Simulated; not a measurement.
# ZrBrN: guest atoms put in, part 2 of 4

Aim: for ZrBrN, relax the crystal and put Na on empty sites and find the uptake energy and the swelling.

DFT PBE+D3(BJ), scalar-relativistic, plane waves, PAW.

### 3 The relaxation

The input, input.yaml:

```yaml
crystal:
  lattice:
    - [1.8270610019, 1.0548541612, 10.1508053798]
    - [-1.8270610019, 1.0548541612, 10.1508053798]
    - [0.0, -2.1097083225, 10.1508053798]
  atoms:
    - { symbol: Zr, position: [0.87597057, 0.87597057, 0.87597057] }
    - { symbol: Zr, position: [0.12402943, 0.12402943, 0.12402943] }
    - { symbol: Br, position: [0.60762986, 0.60762986, 0.60762986] }
    - { symbol: Br, position: [0.39237014, 0.39237014, 0.39237014] }
    - { symbol: "N", position: [0.80494645, 0.80494645, 0.80494645] }
    - { symbol: "N", position: [0.19505355, 0.19505355, 0.19505355] }
basis:
  ecutwfc: 420
kpoints:
  mp_grid: { grid: [6, 6, 6] }
hamiltonian:
  xc: pbe
  dispersion: d3bj
scf:
  occupations: { method: gaussian, width: 0.02 }
output:
  forces: true
  stress: true
  eigenvalues: true
  write_density: true
  write_potential: true
  elf: true
  volumetric_format: npy
relax:
  adjacent_minimum: "off"
  f_tol: 0.02
  max_steps: 70
  cell: { stress_tol: 0.1 }
```

Command:

```console
$ dft run input.yaml --threads 2 --pin off --max-ram 5120MiB --backend cpu --events-out ev --progress --plain --runs-dir out
```

The log of the run:

```text
Warning: RAYON_NUM_THREADS=2 ignored (pool sized by the plan → 2); use --threads N
basis.fft_grid_basis auto: the FFT boxes are laid along the combinations [[1, -1, 0], [0, 1, 0], [0, -1, 1]] of the cell's own vectors, 3.654, 10.368 and 3.654 Å long. The dense box has 25×72×25 points. Along the cell's own vectors, as sized, it would have 72×72×72, 8.29 times as many. Of the 12 symmetry operations that the crystal satisfies within crystal.symmetry.tolerance (time reversal apart; of a slab, those that keep its plane) the dense box along the cell's own vectors carries 12, and the one as laid loses 8 of those. basis.fft_grid_basis: typed keeps the cell's own vectors: state it where this run's energies or levels are differenced outside the engine with another run's, or held beside a run that keeps those vectors. Those combinations have planes normal to reciprocal vector 3, as the cell's own vectors have. Each planar average written beside output.write_density, output.write_potential has a row for each plane of the box: 25. The volumetric files lie along those combinations, not along the cell's own vectors: a cube or XSF file states them, and fields.json those of NumPy files.
[... 10 set-up lines as earlier in the session ...]
Crystal: 6 atoms, lattice volume = 117.381 Å³
Basis set: ecut = 420 eV, 2265 PW (Γ), FFT grids on a1−a2, a2, −a2+a3, exchange–correlation on 50×144×50 points (8 copies of the dense FFT grid, shifted against one another)
Bands: 30, of which v1, the nominal top of the filled ones, is band 24 counted from 1 (23 counted from 0)
[... 2 set-up lines as earlier in the session ...]
k-points: 32 of 216
[... 10 set-up lines as earlier in the session ...]
SCF iter   1: F=—  HF=-14713.770797 eV  |F-HF|=—  |Δ(HF+E_count)|=         —  Δρ=3.00e-3  dr2=7.05e-3  ethr=1.77e-3  ⟨swp⟩=6.8  Hψ=4595  notcnv=0
preconditioner: auto → Resta (q_TF=auto, 2.351 Å⁻¹)  ε∞=5.5  [insulator: Δε(μ)=1.506 eV  Ē_g=9.093 eV  σ=0.020 eV  W_gap=1.00  n_scr=30 (ndim 8)  ℏωp=19.4 eV  f_vac=0.081  D(μ)=0.00/eV (n_scr^D=0)  ε∞_Penn≈5.5]
SCF iter   2: F=—  HF=-14713.774093 eV  |F-HF|=—  |Δ(HF+E_count)|=   3.30e-3  Δρ=1.53e-3  dr2=1.51e-3  ethr=1.47e-5  ⟨swp⟩=2.3  Hψ=2141  notcnv=0  defer=54
SCF iter   3: F=—  HF=-14713.775140 eV  |F-HF|=—  |Δ(HF+E_count)|=   1.05e-3  Δρ=7.77e-4  dr2=4.43e-4  ethr=3.15e-6  ⟨swp⟩=2.0  Hψ=1305  notcnv=0  defer=54
SCF iter   4: F=—  HF=-14713.775685 eV  |F-HF|=—  |Δ(HF+E_count)|=   5.45e-4  Δρ=1.44e-4  dr2=3.74e-5  ethr=9.24e-7  ⟨swp⟩=2.2  Hψ=1561  notcnv=0  defer=54
SCF iter   5: F=—  HF=-14713.775778 eV  |F-HF|=—  |Δ(HF+E_count)|=   9.34e-5  Δρ=7.40e-5  dr2=1.34e-5  ethr=7.80e-8  ⟨swp⟩=2.8  Hψ=1629  notcnv=0  defer=54
SCF iter   6: F=—  HF=-14713.775780 eV  |F-HF|=—  |Δ(HF+E_count)|=   2.07e-6  Δρ=2.09e-5  dr2=9.27e-7  ethr=2.80e-8  ⟨swp⟩=2.0  Hψ=1290  notcnv=0  defer=54
SCF iter   7: F=-14713.775781 eV  HF=-14713.775781 eV  |F-HF|=4.35e-9  |Δ(HF+E_count)|=   1.24e-6  Δρ=4.12e-6  dr2=4.32e-8  ethr=2.08e-10  ⟨swp⟩=13.9  Hψ=8106  notcnv=0
SCF 1 converged in 7 iterations: F = -14713.775781 eV  dr2 = 4.32e-8
relax step   1: F+E_penalty+E_count = -14713.77578124 eV  Δ(F+E_penalty+E_count) = +0.000e0 eV  max|allowed force component| = 1.012e-1 eV/Å  Δτ_max = 0.0000 Å  P = -1.493 GPa  Ω = 117.381 Å³  (7 SCF iters, dr2 threshold 1.00e-7 eV, accepted)
Crystal: 6 atoms, lattice volume = 111.975 Å³
Basis set: ecut = 420 eV, 2163 PW (Γ), FFT grids on a1−a2, a2, −a2+a3, exchange–correlation on 50×144×50 points (8 copies of the dense FFT grid, shifted against one another)
Initial density: handed on by an earlier stage of this run
Initial wavefunctions: those handed on with the density
iter 1 solved again at ethr=7.57e-4 eV; its pass at ethr=3.10e-3 eV (dr2=3.63e-1 eV) is discarded
SCF iter   1: F=—  HF=-14713.872651 eV  |F-HF|=—  |Δ(HF+E_count)|=         —  Δρ=7.64e-3  dr2=3.67e-1  ethr=7.57e-4  ⟨swp⟩=1.9  Hψ=5728  notcnv=0
preconditioner: auto → Resta (q_TF=auto, 2.369 Å⁻¹)  ε∞=5.8  [insulator: Δε(μ)=1.414 eV  Ē_g=9.080 eV  σ=0.020 eV  W_gap=1.00  n_scr=30 (ndim 8)  ℏωp=19.9 eV  f_vac=0.030  D(μ)=0.00/eV (n_scr^D=0)  ε∞_Penn≈5.8]
SCF iter   2: F=—  HF=-14713.813524 eV  |F-HF|=—  |Δ(HF+E_count)|=   5.91e-2  Δρ=3.68e-3  dr2=4.09e-2  ethr=7.57e-4  ⟨swp⟩=2.0  Hψ=1478  notcnv=0
SCF iter   3: F=—  HF=-14713.806201 eV  |F-HF|=—  |Δ(HF+E_count)|=   7.32e-3  Δρ=1.84e-3  dr2=8.04e-3  ethr=8.51e-5  ⟨swp⟩=2.1  Hψ=1725  notcnv=0  defer=49
SCF iter   4: F=—  HF=-14713.805027 eV  |F-HF|=—  |Δ(HF+E_count)|=   1.17e-3  Δρ=9.53e-4  dr2=1.25e-3  ethr=1.67e-5  ⟨swp⟩=2.0  Hψ=1411  notcnv=0  defer=49
SCF iter   5: F=—  HF=-14713.805061 eV  |F-HF|=—  |Δ(HF+E_count)|=   3.43e-5  Δρ=2.47e-4  dr2=7.82e-5  ethr=2.60e-6  ⟨swp⟩=2.0  Hψ=1404  notcnv=0  defer=49
SCF iter   6: F=—  HF=-14713.805168 eV  |F-HF|=—  |Δ(HF+E_count)|=   1.07e-4  Δρ=6.65e-5  dr2=7.95e-6  ethr=1.63e-7  ⟨swp⟩=2.8  Hψ=1482  notcnv=0  defer=49
SCF iter   7: F=-14713.805177 eV  HF=-14713.805177 eV  |F-HF|=2.05e-7  |Δ(HF+E_count)|=   9.37e-6  Δρ=1.85e-5  dr2=4.35e-7  ethr=1.25e-9  ⟨swp⟩=15.0  Hψ=8873  notcnv=0
SCF 2 converged in 7 iterations: F = -14713.805177 eV  dr2 = 4.35e-7
relax step   2: F+E_penalty+E_count = -14713.80517725 eV  Δ(F+E_penalty+E_count) = -2.940e-2 eV  max|allowed force component| = 1.231e-1 eV/Å  Δτ_max = 0.1222 Å  P = +0.188 GPa  Ω = 111.975 Å³  energy of the carried Pulay correction = +5.700e-3 eV  (7 SCF iters, dr2 threshold 6.00e-7 eV, accepted)
Crystal: 6 atoms, lattice volume = 111.015 Å³
Basis set: ecut = 420 eV, 2139 PW (Γ), FFT grids on a1−a2, a2, −a2+a3, exchange–correlation on 50×144×50 points (8 copies of the dense FFT grid, shifted against one another)
iter 1 solved again at ethr=2.62e-5 eV; its pass at ethr=3.10e-3 eV (dr2=1.26e-2 eV) is discarded
SCF iter   1: F=—  HF=-14713.808943 eV  |F-HF|=—  |Δ(HF+E_count)|=         —  Δρ=1.61e-3  dr2=1.26e-2  ethr=2.62e-5  ⟨swp⟩=2.4  Hψ=5829  notcnv=0
preconditioner: auto → Resta (q_TF=auto, 2.372 Å⁻¹)  ε∞=5.7  [insulator: Δε(μ)=1.440 eV  Ē_g=9.201 eV  σ=0.020 eV  W_gap=1.00  n_scr=30 (ndim 8)  ℏωp=19.9 eV  f_vac=0.031  D(μ)=0.00/eV (n_scr^D=0)  ε∞_Penn≈5.7]
SCF iter   2: F=—  HF=-14713.806813 eV  |F-HF|=—  |Δ(HF+E_count)|=   2.13e-3  Δρ=8.71e-4  dr2=2.12e-3  ethr=2.62e-5  ⟨swp⟩=2.0  Hψ=1364  notcnv=0
SCF iter   3: F=—  HF=-14713.806482 eV  |F-HF|=—  |Δ(HF+E_count)|=   3.31e-4  Δρ=3.19e-4  dr2=1.46e-4  ethr=4.42e-6  ⟨swp⟩=2.0  Hψ=1352  notcnv=0
SCF iter   4: F=—  HF=-14713.806488 eV  |F-HF|=—  |Δ(HF+E_count)|=   5.52e-6  Δρ=2.57e-4  dr2=7.87e-5  ethr=3.05e-7  ⟨swp⟩=2.4  Hψ=1490  notcnv=0
SCF iter   5: F=—  HF=-14713.806477 eV  |F-HF|=—  |Δ(HF+E_count)|=   1.13e-5  Δρ=5.32e-5  dr2=4.58e-6  ethr=1.64e-7  ⟨swp⟩=2.1  Hψ=1411  notcnv=0
SCF iter   6: F=-14713.806479 eV  HF=-14713.806478 eV  |F-HF|=4.79e-7  |Δ(HF+E_count)|=   1.78e-6  Δρ=1.76e-5  dr2=3.26e-7  ethr=1.25e-9  ⟨swp⟩=10.4  Hψ=8405  notcnv=0
SCF 3 converged in 6 iterations: F = -14713.806479 eV  dr2 = 3.26e-7
relax step   3: F+E_penalty+E_count = -14713.80647886 eV  Δ(F+E_penalty+E_count) = -1.302e-3 eV  max|allowed force component| = 1.248e-1 eV/Å  Δτ_max = 0.0172 Å  P = +0.697 GPa  Ω = 111.015 Å³  energy of the carried Pulay correction = +6.741e-3 eV  (6 SCF iters, dr2 threshold 6.00e-7 eV, accepted)
Crystal: 6 atoms, lattice volume = 111.639 Å³
iter 1 solved again at ethr=1.04e-5 eV; its pass at ethr=3.10e-3 eV (dr2=5.00e-3 eV) is discarded
SCF iter   1: F=—  HF=-14713.809344 eV  |F-HF|=—  |Δ(HF+E_count)|=         —  Δρ=9.24e-4  dr2=4.91e-3  ethr=1.04e-5  ⟨swp⟩=2.1  Hψ=5153  notcnv=0
preconditioner: auto → Resta (q_TF=auto, 2.370 Å⁻¹)  ε∞=5.7  [insulator: Δε(μ)=1.448 eV  Ē_g=9.198 eV  σ=0.020 eV  W_gap=1.00  n_scr=30 (ndim 8)  ℏωp=19.9 eV  f_vac=0.033  D(μ)=0.00/eV (n_scr^D=0)  ε∞_Penn≈5.7]
SCF iter   2: F=—  HF=-14713.808537 eV  |F-HF|=—  |Δ(HF+E_count)|=   8.07e-4  Δρ=3.91e-4  dr2=5.61e-4  ethr=1.02e-5  ⟨swp⟩=2.0  Hψ=1197  notcnv=0
SCF iter   3: F=—  HF=-14713.808429 eV  |F-HF|=—  |Δ(HF+E_count)|=   1.08e-4  Δρ=2.15e-4  dr2=1.02e-4  ethr=1.17e-6  ⟨swp⟩=2.1  Hψ=1297  notcnv=0
SCF iter   4: F=—  HF=-14713.808410 eV  |F-HF|=—  |Δ(HF+E_count)|=   1.86e-5  Δρ=1.14e-4  dr2=1.63e-5  ethr=2.12e-7  ⟨swp⟩=2.0  Hψ=1352  notcnv=0
SCF iter   5: F=-14713.808409 eV  HF=-14713.808409 eV  |F-HF|=3.46e-7  |Δ(HF+E_count)|=   1.36e-6  Δρ=2.37e-5  dr2=5.19e-7  ethr=1.25e-9  ⟨swp⟩=12.0  Hψ=8989  notcnv=0
SCF 4 converged in 5 iterations: F = -14713.808409 eV  dr2 = 5.19e-7
relax step   4: F+E_penalty+E_count = -14713.80840920 eV  Δ(F+E_penalty+E_count) = -1.930e-3 eV  max|allowed force component| = 6.101e-3 eV/Å  Δτ_max = 0.0055 Å  P = -0.005 GPa  Ω = 111.639 Å³  energy of the carried Pulay correction = +6.064e-3 eV  (5 SCF iters, dr2 threshold 6.00e-7 eV, accepted)
Initial wavefunctions: pseudopotential atomic-orbital guess (no wavefunctions were taken with the density)
iter 1 solved again at ethr=3.68e-7 eV; its pass at ethr=3.10e-3 eV (dr2=1.77e-4 eV) is discarded
SCF iter   1: F=—  HF=-14713.803888 eV  |F-HF|=—  |Δ(HF+E_count)|=         —  Δρ=1.50e-4  dr2=4.58e-6  ethr=3.68e-7  ⟨swp⟩=4.0  Hψ=7744  notcnv=0
preconditioner: auto → Resta (q_TF=auto, 2.370 Å⁻¹)  ε∞=5.7  [insulator: Δε(μ)=1.442 eV  Ē_g=9.182 eV  σ=0.020 eV  W_gap=1.00  n_scr=30 (ndim 8)  ℏωp=19.9 eV  f_vac=0.033  D(μ)=0.00/eV (n_scr^D=0)  ε∞_Penn≈5.7]
SCF iter   2: F=—  HF=-14713.803889 eV  |F-HF|=—  |Δ(HF+E_count)|=   7.74e-7  Δρ=7.61e-5  dr2=1.34e-6  ethr=9.54e-9  ⟨swp⟩=2.7  Hψ=1496  notcnv=0
SCF iter   3: F=—  HF=-14713.803891 eV  |F-HF|=—  |Δ(HF+E_count)|=   2.53e-6  Δρ=3.51e-5  dr2=2.30e-7  ethr=2.79e-9  ⟨swp⟩=2.0  Hψ=1344  notcnv=0
SCF iter   4: F=—  HF=-14713.803892 eV  |F-HF|=—  |Δ(HF+E_count)|=   7.84e-7  Δρ=2.86e-6  dr2=1.25e-8  ethr=4.80e-10  ⟨swp⟩=2.5  Hψ=1675  notcnv=0
SCF iter   5: F=—  HF=-14713.803892 eV  |F-HF|=—  |Δ(HF+E_count)|=   1.57e-8  Δρ=1.16e-6  dr2=2.00e-9  ethr=2.60e-11  ⟨swp⟩=2.6  Hψ=1537  notcnv=0
SCF iter   6: F=-14713.803892 eV  HF=-14713.803892 eV  |F-HF|=6.37e-11  |Δ(HF+E_count)|=   1.34e-9  Δρ=2.69e-7  dr2=6.24e-11  ethr=1.00e-12  ⟨swp⟩=7.0  Hψ=6181  notcnv=0
SCF 5 converged in 6 iterations: F = -14713.803892 eV  dr2 = 6.24e-11
relax step   5: F+E_penalty+E_count = -14713.80389197 eV  Δ(F+E_penalty+E_count) = +4.517e-3 eV  max|allowed force component| = 6.604e-3 eV/Å  Δτ_max = 0.0000 Å  P = -0.064 GPa  Ω = 111.639 Å³  stress off target by 6.80e-2 GPa  SCF on the basis re-selected at this cell (its energy is not comparable with the rows above)  (6 SCF iters)
basis re-selected at this cell: Δ(F+E_penalty+E_count) = +4.517e-3 eV, ΔP = -0.060 GPa vs the last step (what re-selecting the basis moved, of the pressure what is left beyond the Pulay correction that the steps carried, after the strain that the cell walked since its last selection, with what the two solves' SCF thresholds leave and, on support functions, any second-order correction that the steps lacked; it is no measure of the basis error at this ecutwfc). This SCF's stress stands 6.80e-2 GPa from its target on what of the cell is left free (relax.cell.stress_tol is 1.00e-1 GPa) and its largest allowed force component is 6.60e-3 eV/Å (relax.f_tol is 2.00e-2 eV/Å): within both
SCF converged after 6 iterations
Free energy (F): -14713.803892 eV
Harris-Foulkes:  -14713.803892 eV  (|F-HF|=6.37e-11)
Internal energy: -14713.803892 eV  (E = F + TS)
E sigma→0 (E₀):  -14713.803892 eV
Fermi energy:    9.327817 eV
--- Per-component energies (eV) ---
  E_band       = -273.646146
  E_kinetic    = 1199.842206
  E_local      = -4104.192711  (includes V_loc(G=0)·N_el)
  E_nonlocal   = 386.989175
  E_hartree    = 1605.214925
  E_xc         = -976.625182
  E_vxc        = -747.202703  (∫ρ·V_xc dr)
  E_paw        = -10653.946828  (= ΣΔE_a)
  E_vpaw       = -219.512490  (= ΣTr[D̂ρ^β])
  E_aug_tail   = 0.000249  (compensation charges beyond the density's cutoff)
  E_ewald      = -2169.180132
  E_disp       = -1.905593  (pairwise vdW)
  E_smearing   = -0.000000  (= −TS)
  E_closure    = -0.000000  (closes the sum)
  Σ components = -14713.803892   (vs F -14713.803892, Δ=0.00e0)
--- Forces (eV/Å), atoms counted from 1 ---
  atom   1  Zr    -0.00000000     0.00000000    -0.00015296
  atom   2  Zr     0.00000000    -0.00000000     0.00015296
  atom   3  Br    -0.00000000     0.00000000    -0.00033273
  atom   4  Br     0.00000000    -0.00000000     0.00033273
  atom   5  N     -0.00000000     0.00000000    -0.00660354
  atom   6  N      0.00000000    -0.00000000     0.00660354
  max |Σ_I F_I| component: 3.70e-17 eV/Å
--- Stress (GPa, compression-positive) ---
       -0.062630       0.000000       0.000000
        0.000000      -0.062630       0.000000
        0.000000       0.000000      -0.068046
  P = ⅓ Tr σ = -0.0644 GPa (-0.644 kbar)
--- Band table (eV; the first three rows and the last of 32) ---
  k-point 0: bands = ["-39.8756", "-39.8208", "-18.2256", "-17.8490", "-17.8490", "-17.7750", "-17.7643", "-17.7643", "-6.3814", "-6.0431", "-4.7626", "-4.3570", "4.3378", "4.4470", "4.4470", "5.0194", "5.0194", "5.5469", "5.7241", "7.7716", "7.7716", "7.7961", "7.7961", "8.6070", "11.0759", "11.0759", "11.7562", "12.1464", "12.1464", "12.5390"]
  k-point 1: bands = ["-39.8661", "-39.8177", "-18.2142", "-17.9760", "-17.8747", "-17.8392", "-17.7788", "-17.7564", "-6.1782", "-5.9064", "-4.6443", "-4.2490", "4.1697", "4.2740", "4.6652", "4.8026", "5.4500", "5.7061", "6.1777", "6.7315", "7.0706", "7.3442", "7.6512", "8.2654", "11.2774", "11.3980", "11.8924", "12.3133", "13.0585", "13.2436"]
  k-point 2: bands = ["-39.8450", "-39.8133", "-18.2421", "-18.1802", "-17.9240", "-17.9150", "-17.8091", "-17.7773", "-5.7946", "-5.6486", "-4.3670", "-4.0458", "3.7702", "4.4878", "4.8340", "4.9768", "5.1283", "5.5292", "6.3102", "6.4431", "6.8170", "7.0484", "7.3217", "7.6994", "11.5732", "11.8727", "12.2546", "12.5817", "13.1594", "13.6021"]
  k-point 31: bands = ["-39.8756", "-39.8208", "-18.2255", "-17.8490", "-17.8490", "-17.7750", "-17.7643", "-17.7643", "-6.2336", "-6.2233", "-4.7079", "-4.3747", "4.4490", "4.4490", "4.6281", "4.6369", "5.0165", "5.0165", "6.6734", "7.6854", "7.6854", "7.8914", "7.8914", "8.1870", "11.0794", "11.0794", "11.7698", "12.1102", "12.1102", "12.5335"]
--- Relaxed structure (4 steps of the walk, 4 accepted, 1 SCFs on fresh bases) ---
  F+E_penalty+E_count = -14713.80389197 eV   max|allowed force component| = 6.604e-3 eV/Å   (the final SCF, on the basis selected at the relaxed cell)
  cell:  # Å, volume = 111.6387 Å³
    - [1.8172557615740152, 1.0491931031151318, 9.758701029361834]
    - [-1.8172557615740152, 1.0491931031151318, 9.758701029361834]
    - [1.153337182670211e-33, -2.098386206278336, 9.758701029356667]
  atoms:
    - { symbol: Zr, position: [0.8776812414259119, 0.8776812414259119, 0.8776812414259118] }
    - { symbol: Zr, position: [0.1223187585740882, 0.1223187585740882, 0.1223187585740882] }
    - { symbol: Br, position: [0.6119181488638649, 0.6119181488638649, 0.6119181488638648] }
    - { symbol: Br, position: [0.38808185113613536, 0.38808185113613536, 0.3880818511361353] }
    - { symbol: N, position: [0.8037515578337792, 0.8037515578337792, 0.8037515578337789] }
    - { symbol: N, position: [0.19624844216622092, 0.19624844216622092, 0.19624844216622095] }
```

Run time: 15 s. Hardware: 2 threads of Intel Xeon Platinum 8488C (Sapphire Rapids), shared host; peak memory 0.52 GiB.

The steps of the relaxation:

```csv
step,E - E(step 1) (eV/cell),largest force component (eV/Å),pressure (GPa),volume (Å³)
1,0.0000,0.1012,-1.49,117.38
2,-0.0294,0.1231,0.19,111.97
3,-0.0307,0.1248,0.70,111.01
4,-0.0326,0.0061,0.00,111.64
5,-0.0281,0.0066,-0.06,111.64
```

Step 1 is the start. Step 5 repeats the geometry before it on a plane-wave basis chosen anew for that cell, so its energy need not be comparable with the rows above.

Lengths and angles in the start's conventional setting:

|  | before | after | change |
| --- | --- | --- | --- |
| a (Å) | 3.654 | 3.635 | -0.5 % |
| b (Å) | 3.654 | 3.635 | -0.5 % |
| c (Å) | 30.452 | 29.276 | -3.9 % |
| volume (Å³/atom) | 19.56 | 18.61 | -4.9 % |
| shortest distance (Å) | 2.154 | 2.142 | -0.5 % |
| space group (0.01 Å) | R-3m | R-3m | same |

Forces and stress were held to the start's 12 operations: a distortion of lower symmetry was not tested.

Axes a, b and c in the maps are those of this run's conventional cell (a, b, c = 3.635, 3.635, 29.276 Å).

Density in a lattice plane of the grid's cell (edges 3.63 and 29.28 Å, at 0.000 of the third edge), which holds Zr and Br and N.

Ten even steps from ' ' (0.01 e/Å³) to '@' (3.64 e/Å³):
```
      ..    
##::      ::
==..      ..
@@==      ==
            
            
..          
..--      --
      ..    
            
      ..    
..--      --
..          
            
            
@@==      ==
==..      ..
##::      ::
      ..    
            
```
Columns run along the first of these edges and rows up along the second, over one cell in 6 and 20 even steps from the bottom left corner. Atoms in the plane (fractional): Zr at (1.00, 0.88), Zr at (0.00, 0.12), Br at (1.00, 0.61), Br at (1.00, 0.39), N at (1.00, 0.80), N at (1.00, 0.20).

ELF in the same plane.

Values, 12 rows by 6 columns:
```
0.23 0.10 0.37 0.49 0.37 0.10
0.64 0.44 0.14 0.22 0.14 0.44
0.06 0.07 0.37 0.56 0.37 0.07
0.30 0.10 0.02 0.03 0.02 0.10
0.81 0.81 0.37 0.05 0.37 0.81
0.03 0.07 0.14 0.16 0.14 0.07
0.81 0.81 0.37 0.05 0.37 0.81
0.30 0.10 0.02 0.03 0.02 0.10
0.06 0.07 0.37 0.56 0.37 0.07
0.64 0.44 0.14 0.22 0.14 0.44
0.23 0.10 0.37 0.49 0.37 0.10
0.00 0.01 0.02 0.03 0.02 0.01
```
Columns run along the first of these edges and rows up along the second, over one cell in 6 and 12 even steps from the bottom left corner. Atoms in the plane (fractional): Zr at (1.00, 0.88), Zr at (0.00, 0.12), Br at (1.00, 0.61), Br at (1.00, 0.39), N at (1.00, 0.80), N at (1.00, 0.20).

Both are smooth fields of the valence electrons: close to the nuclei they are not physical.

Outside the cores ELF peaks at 0.90 beside Br, off the lines to its neighbours, 0.9 Å from Br; 0.88 in the shell around Br, 0.9 Å from Br; 0.83 in the shell around N, 0.6 Å from N.

### 4 Variant: ecutwfc 300 eV

The input, input.yaml:

```yaml
crystal:
  lattice:
    - [1.8172557616, 1.0491931031, 9.7587010294]
    - [-1.8172557616, 1.0491931031, 9.7587010294]
    - [0.0, -2.0983862063, 9.7587010294]
  atoms:
    - { symbol: Zr, position: [0.8776812414, 0.8776812414, 0.8776812414] }
    - { symbol: Zr, position: [0.1223187586, 0.1223187586, 0.1223187586] }
    - { symbol: Br, position: [0.6119181489, 0.6119181489, 0.6119181489] }
    - { symbol: Br, position: [0.3880818511, 0.3880818511, 0.3880818511] }
    - { symbol: "N", position: [0.8037515578, 0.8037515578, 0.8037515578] }
    - { symbol: "N", position: [0.1962484422, 0.1962484422, 0.1962484422] }
basis:
  ecutwfc: "300 eV"
kpoints:
  mp_grid: { grid: [6, 6, 6] }
hamiltonian:
  xc: pbe
  dispersion: d3bj
scf:
  occupations: { method: gaussian, width: 0.02 }
output:
  forces: true
  eigenvalues: true
  stress: true
```

Command:

```console
$ dft run input.yaml --threads 2 --pin off --max-ram 5120MiB --backend cpu --events-out ev --progress --plain --runs-dir out
```

The log of the run (excerpt; [...] marks lines left out):

```text
Warning: basis.ecutwfc = 300 eV is below the records' recommended 420 eV, and the density's cutoff is lower with it unless basis.ecutrho_ratio is high enough to keep the records' density cutoff: compare with a run at a higher cutoff
Warning: RAYON_NUM_THREADS=2 ignored (pool sized by the plan → 2); use --threads N
[...]
[... 3 set-up lines as earlier in the session ...]
[...]
--- Forces (eV/Å), atoms counted from 1 ---
  atom   1  Zr    -0.00000000    -0.00000000     0.06260454
  atom   2  Zr     0.00000000     0.00000000    -0.06260454
  atom   3  Br    -0.00000000    -0.00000000     0.00127793
  atom   4  Br     0.00000000     0.00000000    -0.00127793
  atom   5  N     -0.00000000     0.00000000    -0.00224762
  atom   6  N      0.00000000    -0.00000000     0.00224762
[...]
--- Stress (GPa, compression-positive) ---
        0.125081       0.000000      -0.000000
        0.000000       0.125081      -0.000000
       -0.000000      -0.000000       0.165547
  P = ⅓ Tr σ = 0.1386 GPa (1.386 kbar)
--- Band table (eV; the first three rows and the last of 32) ---
[...]
```

It took 1.5 s on 2 threads of Intel Xeon Platinum 8488C (Sapphire Rapids), shared host; peak memory 0.44 GiB.

| run | ending | energy change | pressure (GPa) | gap (eV) | force (eV/Å) | cycles | time |
| --- | --- | --- | --- | --- | --- | --- | --- |
| step 3 | converged | 0 | -0.1 | 1.44 | 0.01 | - | 15 s |
| variant | converged | +113.6 meV/atom | 0.1 | 1.43 | 0.06 | 7 | 1.5 s |

Changing the cutoff moves the energy by +113.6 meV/atom, and the largest force goes from 0.01 to 0.06 eV/Å. The lower cutoff gives the higher energy: the smaller basis describes the state less well. The log warns that the cutoff is under what these potentials recommend, so the shift is basis error. The variant is not converged in its settings.

### 5 Case: 1 Na put on empty site 1 in one host cell

The empty site lies 2.64 Å from the nearest host atom; the cell of 1 host cell is widened for the start only if the site is tight.

The cell holds 2 Zr, 2 Br, 2 N, 1 Na: a = 10.473 Å, b = 10.473 Å, c = 10.473 Å, α = 19.98°, β = 19.98°, γ = 19.98°.

(Part 2 of 4 ends here.)
